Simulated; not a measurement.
# SnN₂H₄: a spread of methods and bases, part 2 of 2

Gaussian basis; the settings change from run to run. The steps go on from the part before.

## 7. PBE0-DH/def2-TZVPP

Set apart from the defaults: charge +1, multiplicity 2, high accuracy.

The input, in.yaml:

```yaml
crystal:
  periodic: [false, false, false]
  atoms:
    - {symbol: N, position_ang: [-1.318761, -0.139103, -0.652171]}
    - {symbol: Sn, position_ang: [0.389262, 0.878061, -1.005765]}
    - {symbol: N, position_ang: [1.346248, 0.142569, 0.612949]}
    - {symbol: H, position_ang: [-1.487583, -0.766352, 0.119192]}
    - {symbol: H, position_ang: [-2.127035, -0.069171, -1.248865]}
    - {symbol: H, position_ang: [2.292571, 0.395439, 0.846970]}
    - {symbol: H, position_ang: [0.966498, -0.509444, 1.281990]}
basis:
  gaussian: {orbitals: def2-TZVPP}
total_charge: 1
magnetization: {spin_polarized: true, initial_magnetization: 1}
hamiltonian: {xc: {name: PBE0-DH}}
accuracy: high
```

Command:

```
$ dft run in.yaml --threads 4 --pin off --events-out ev --progress --plain --max-ram 10444MiB
```

What it wrote:

```text
Functional definition: PBE0-DH
  name "PBE0-DH"
  cite "Brémond & Adamo, J. Chem. Phys. 135, 024106 (2011) doi:10.1063/1.3604569"
  cite "Perdew, Burke & Ernzerhof, Phys. Rev. Lett. 77, 3865 (1996) doi:10.1103/PhysRevLett.77.3865"
  parameter a = 1/2
  parameter c = 1/8
  exchange = (1 - a)*pbe_x + a*exact_x
  correlation = (1 - c)*pbe_c + c*(mp2_os + mp2_ss)
3111 factors; integrals over basis functions are off by at most 7.5e-9 eV
mean field evaluation 1: about -8839.8836 eV, gradient 7.4e1 eV
mean field evaluation 2: about -8839.9220 eV, gradient 7.4e1 eV
mean field evaluation 4: about -8860.0850 eV, gradient 1.7e1 eV
mean field evaluation 8: about -8861.6517 eV, gradient 9.5e-1 eV
mean field evaluation 16: about -8861.6592 eV, gradient 7.7e-3 eV
mean field evaluation 32: about -8862.0276 eV, gradient 2.2e-4 eV
mean field evaluation 64: about -8862.0251 eV, gradient 1.0e-1 eV
mean field evaluation 96: about -8848.0529 eV, gradient 1.1e1 eV
mean field -8862.02763869 eV, -325.6735088238 hartree, gradient 2.3e-8 eV, S^2 0.853414; 6 other end points of the search recorded, 0 dependent functions left out
6 core orbitals not correlated: weight in the atoms' cores, before any rotation towards them, 1.000 or more for the frozen orbitals, at most 0.000 for the correlated occupied ones
reference -8862.02764069 eV, -325.6735088971 hartree; 14, 13 occupied and 148, 149 virtual orbitals, 3111 factors
second order -23.74453433 eV of doubles, -0.00000000 eV of singles
Total energy: -8864.99570748 eV, -325.7825833399 hartree
```

It took 24 s on 4 threads of Arm Neoverse V1, shared host; peak memory 1 GiB.

⟨S²⟩ 0.853. The spin excess of 0.10 shows a contaminated determinant.

## 8. B2PLYP/def2-TZVPP

This run has the search for lower states set to off.

Edit in.yaml of step 7 so:

```diff
@@ -12,5 +12,3 @@
   gaussian: {orbitals: def2-TZVPP}
-total_charge: 1
-magnetization: {spin_polarized: true, initial_magnetization: 1}
-hamiltonian: {xc: {name: PBE0-DH}}
-accuracy: high
+hamiltonian: {xc: {name: B2PLYP}}
+scf: {lower_state_search: off}
```

Launched as before.

What it wrote:

```text
Functional definition: B2PLYP
  name "B2PLYP"
  cite "Grimme, J. Chem. Phys. 124, 034108 (2006) doi:10.1063/1.2148954"
  cite "Becke, Phys. Rev. A 38, 3098 (1988) doi:10.1103/PhysRevA.38.3098"
  cite "Lee, Yang & Parr, Phys. Rev. B 37, 785 (1988) doi:10.1103/PhysRevB.37.785"
  parameter a = 0.53
  parameter c = 0.27
  exchange = (1 - a)*b88_x + a*exact_x
  correlation = (1 - c)*lyp_c + c*(mp2_os + mp2_ss)
these checks for a lower state are left out or cut short: stability, starts, cluster_reference, orbital_swaps, neighbouring_geometries, increment
1173 factors; integrals over basis functions are off by at most 7.9e-4 eV
mean field evaluation 1: about -8853.2396 eV, gradient 7.6e1 eV
mean field evaluation 2: about -8853.2972 eV, gradient 7.5e1 eV
mean field evaluation 4: about -8864.2007 eV, gradient 7.6e0 eV
mean field evaluation 8: about -8864.3536 eV, gradient 3.2e-1 eV
mean field evaluation 16: about -8864.3541 eV, gradient 2.1e-4 eV
mean field -8864.35408899 eV, -325.7590042956 hartree, gradient 7.2e-6 eV, S^2 0.000000; 0 other end points of the search recorded, 0 dependent functions left out
6 core orbitals not correlated: weight in the atoms' cores, before any rotation towards them, 1.000 or more for the frozen orbitals, at most 0.000 for the correlated occupied ones
reference -8864.35422998 eV, -325.7590094767 hartree; 14, 14 occupied and 148, 148 virtual orbitals, 1173 factors
second order -24.64961030 eV of doubles, -0.00000000 eV of singles
Total energy: -8871.00962476 eV, -326.0035907238 hartree
Checks for a lower state left out: stability, starts, cluster_reference, orbital_swaps, neighbouring_geometries, increment
```

Wall time 1.4 s (4 threads of Arm Neoverse V1, shared host).

## 9. B97M-V/x2c-TZVPPall

Edit in.yaml of step 8 so:

```diff
@@ -11,4 +11,4 @@
 basis:
-  gaussian: {orbitals: def2-TZVPP}
-hamiltonian: {xc: {name: B2PLYP}}
-scf: {lower_state_search: off}
+  gaussian: {orbitals: x2c-TZVPPall}
+hamiltonian: {xc: {name: B97M-V}}
+output: {forces: true}
```

Same command.

What it wrote:

```text
Functional definition: B97M-V
  name "B97M-V"
  cite "Mardirossian & Head-Gordon, J. Chem. Phys. 142, 074111 (2015) doi:10.1063/1.4907719"
  cite "Becke, J. Chem. Phys. 107, 8554 (1997) doi:10.1063/1.475007"
  cite "Vydrov & Van Voorhis, J. Chem. Phys. 133, 244103 (2010) doi:10.1063/1.3521275"
  # Of w^i u^j: cxij and so on, Table III.
  parameter cx00 = 1.000
  parameter cx01 = 1.308
  parameter cx02 = 1.901
  parameter cx10 = 0.416
  parameter cx11 = 3.070
  parameter css00 = 1.000
  parameter css02 = -1.855
  parameter css10 = -5.668
  parameter css32 = -20.497
  parameter css42 = -20.364
  parameter cos00 = 1.000
  parameter cos01 = 1.573
  parameter cos03 = -6.298
  parameter cos10 = 2.535
  parameter cos32 = -6.427
  parameter b = 6.0
  parameter c = 0.01
  gx(w, u) = cx00 + cx01*u + cx02*u^2 + (cx10 + cx11*u)*w
  gss(w, u) = css00 + css02*u^2 + css10*w + (css32*w^3 + css42*w^4)*u^2
  gos(w, u) = cos00 + cos01*u + cos03*u^3 + cos10*w + cos32*w^3*u^2
  exchange = spin_sum(e_x_unif_s*gx(b97_w, b97_u_x))
  correlation = spin_sum(e_c_pw_mod_same_spin*gss(b97_w, b97_u_same))
      + integral(e_c_pw_mod_opposite_spin*gos(b97_w_opposite, b97_u_opposite)) + vv10(b, c)
1114 factors; their error is unknown
mean field evaluation 1: about -171076.7965 eV, gradient 9.4e1 eV
mean field evaluation 2: about -170973.6494 eV, gradient 1.8e2 eV
mean field evaluation 4: about -171094.3482 eV, gradient 1.4e1 eV
mean field evaluation 8: about -171094.6904 eV, gradient 2.0e-1 eV
mean field evaluation 16: about -171094.6755 eV, gradient 3.6e-3 eV
mean field -171094.67552837 eV, -6287.6133535314 hartree, gradient 4.0e-5 eV, S^2 0.000000; 0 other end points of the search recorded, 0 dependent functions left out
the calculation of the forces begins
reference -171094.67557744 eV, -6287.6133553343 hartree; 34, 34 occupied and 144, 144 virtual orbitals, 1114 factors
Total energy: -171094.67557744 eV, -6287.6133553343 hartree
Relativity: scalar
Atom 0 at    -1.318761    -0.139103    -0.652171 Å, force    -0.234988    -0.146893     0.059601 eV/Å
Atom 1 at     0.389262     0.878061    -1.005765 Å, force     0.089563     0.208847    -0.235051 eV/Å
Atom 2 at     1.346248     0.142569     0.612949 Å, force     0.124674    -0.109829     0.229645 eV/Å
Atom 3 at    -1.487583    -0.766352     0.119192 Å, force    -0.047311     0.101783    -0.171771 eV/Å
Atom 4 at    -2.127035    -0.069171    -1.248865 Å, force     0.125877    -0.071101     0.176736 eV/Å
Atom 5 at     2.292571     0.395439     0.846970 Å, force    -0.201304    -0.105309     0.021656 eV/Å
Atom 6 at     0.966498    -0.509444     1.281990 Å, force     0.143490     0.122501    -0.080816 eV/Å
Dipole moment:    -0.029888    -0.069312     0.078387 e Å
```

It took 6.5 s on 4 threads of Arm Neoverse V1, shared host.

Largest force 0.327 eV/Å, dipole 0.52 D.

## 10. PBE0/x2c-TZVPPall

Options: a grid of angular degree 23, D4 dispersion.

Edit in.yaml of step 9 so:

```diff
@@ -11,4 +11,4 @@
 basis:
-  gaussian: {orbitals: x2c-TZVPPall}
-hamiltonian: {xc: {name: B97M-V}}
+  gaussian: {orbitals: x2c-TZVPPall, final_grid: {core_spheres: 8, valence_spheres: 7, degree: 23}}
+hamiltonian: {xc: {name: PBE0}, dispersion: d4}
 output: {forces: true}
```

Launched as before.

What it wrote:

```text
Functional definition: PBE0
  name "PBE0"
  cite "Adamo & Barone, J. Chem. Phys. 110, 6158 (1999) doi:10.1063/1.478522"
  cite "Perdew, Burke & Ernzerhof, Phys. Rev. Lett. 77, 3865 (1996) doi:10.1103/PhysRevLett.77.3865"
  parent pbe
  parameter a = 0.25
  parameter kappa = 0.804
  parameter beta = 0.06672455060314922
  exchange = (1 - a)*pbe_x(kappa = kappa, mu = beta*pi^2/3) + a*exact_x
  correlation = pbe_c(beta = beta)
1214 factors; their error is unknown
mean field evaluation 1: about -171096.0914 eV, gradient 8.8e1 eV
mean field evaluation 2: about -171050.5558 eV, gradient 1.5e2 eV
mean field evaluation 4: about -171111.0502 eV, gradient 6.2e0 eV
mean field evaluation 8: about -171111.5327 eV, gradient 4.5e-1 eV
mean field evaluation 16: about -171111.5328 eV, gradient 2.2e-5 eV
mean field -171111.53282494 eV, -6288.2328477540 hartree, gradient 2.2e-5 eV, S^2 0.000000; 0 other end points of the search recorded, 0 dependent functions left out
the calculation of the forces begins
reference -171111.53285335 eV, -6288.2328487980 hartree; 34, 34 occupied and 144, 144 virtual orbitals, 1214 factors
Total energy: -171111.63961619 eV, -6288.2367722599 hartree
Relativity: scalar
Atom 0 at    -1.318761    -0.139103    -0.652171 Å, force    -0.048189    -0.028951     0.011351 eV/Å
Atom 1 at     0.389262     0.878061    -1.005765 Å, force     0.013786     0.031996    -0.036050 eV/Å
Atom 2 at     1.346248     0.142569     0.612949 Å, force     0.026134    -0.021849     0.046118 eV/Å
Atom 3 at    -1.487583    -0.766352     0.119192 Å, force     0.001036     0.022642    -0.031381 eV/Å
Atom 4 at    -2.127035    -0.069171    -1.248865 Å, force     0.027062    -0.011054     0.031843 eV/Å
Atom 5 at     2.292571     0.395439     0.846970 Å, force    -0.039263    -0.017785     0.000513 eV/Å
Atom 6 at     0.966498    -0.509444     1.281990 Å, force     0.019435     0.025001    -0.022393 eV/Å
Dipole moment:    -0.032617    -0.075669     0.085549 e Å
```

It took 2.2 s on 4 threads of Arm Neoverse V1, shared host; peak memory 0.44 GiB.

Largest force 0.057 eV/Å, dipole 0.57 D.

## 11. The runs in one table

```
               level  charge  multiplicity               geometry  functions  energy (eV)     time
   r2SCAN0/def2-TZVP       1             2                 shaken        136    -8862.749    5.5 s
  B2GP-PLYP/def2-SVP       0             1                relaxed         74    -8861.350    0.9 s
 B2PLYP/ANO-RCC-VTZP       0             1  relaxed, point charge        184  -171103.472  2.6 min
   BHLYP/def2-mTZVPP       0             3                relaxed        104    -8871.506      8 s
PBE0-DH/ANO-RCC-VTZP       0             1                relaxed        184  -171102.871  2.5 min
  PBE0-DH/def2-TZVPP       1             2                relaxed        168    -8864.996     24 s
   B2PLYP/def2-TZVPP       0             1                relaxed        168    -8871.010    1.4 s
 B97M-V/x2c-TZVPPall       0             1                relaxed        178  -171094.676    6.5 s
   PBE0/x2c-TZVPPall       0             1                relaxed        178  -171111.640    2.2 s
```

## 12. Results

The summary covers parts 1 to 2.

| quantity | value |
| --- | --- |
| runs | 9 |
| quickest | B2GP-PLYP/def2-SVP, 0.9 s |
| slowest | B2PLYP/ANO-RCC-VTZP, 2.6 min |
| spread of total energies, same state and geometry | 162250.3 eV |
| dipole, same state and geometry | 0.45 to 0.57 D |

What this shows: B2PLYP/ANO-RCC-VTZP took 171 times as long as B2GP-PLYP/def2-SVP. The jobs differ in tasks and options as well as level. The totals spread over 162250 eV; they can't be compared across methods or bases. Some of these runs are scalar-relativistic and others not, which shifts the totals of all-electron atoms past neon by eV; core potentials, where a basis has them, take the core out of the total altogether. At the PBE0-D4/def2-TZVP geometry and in the same state, runs without warnings or point charges leave forces up to 0.33 eV/Å (B97M-V/x2c-TZVPPall). At that geometry and state the dipole changes by 28 % between the lowest and highest value.
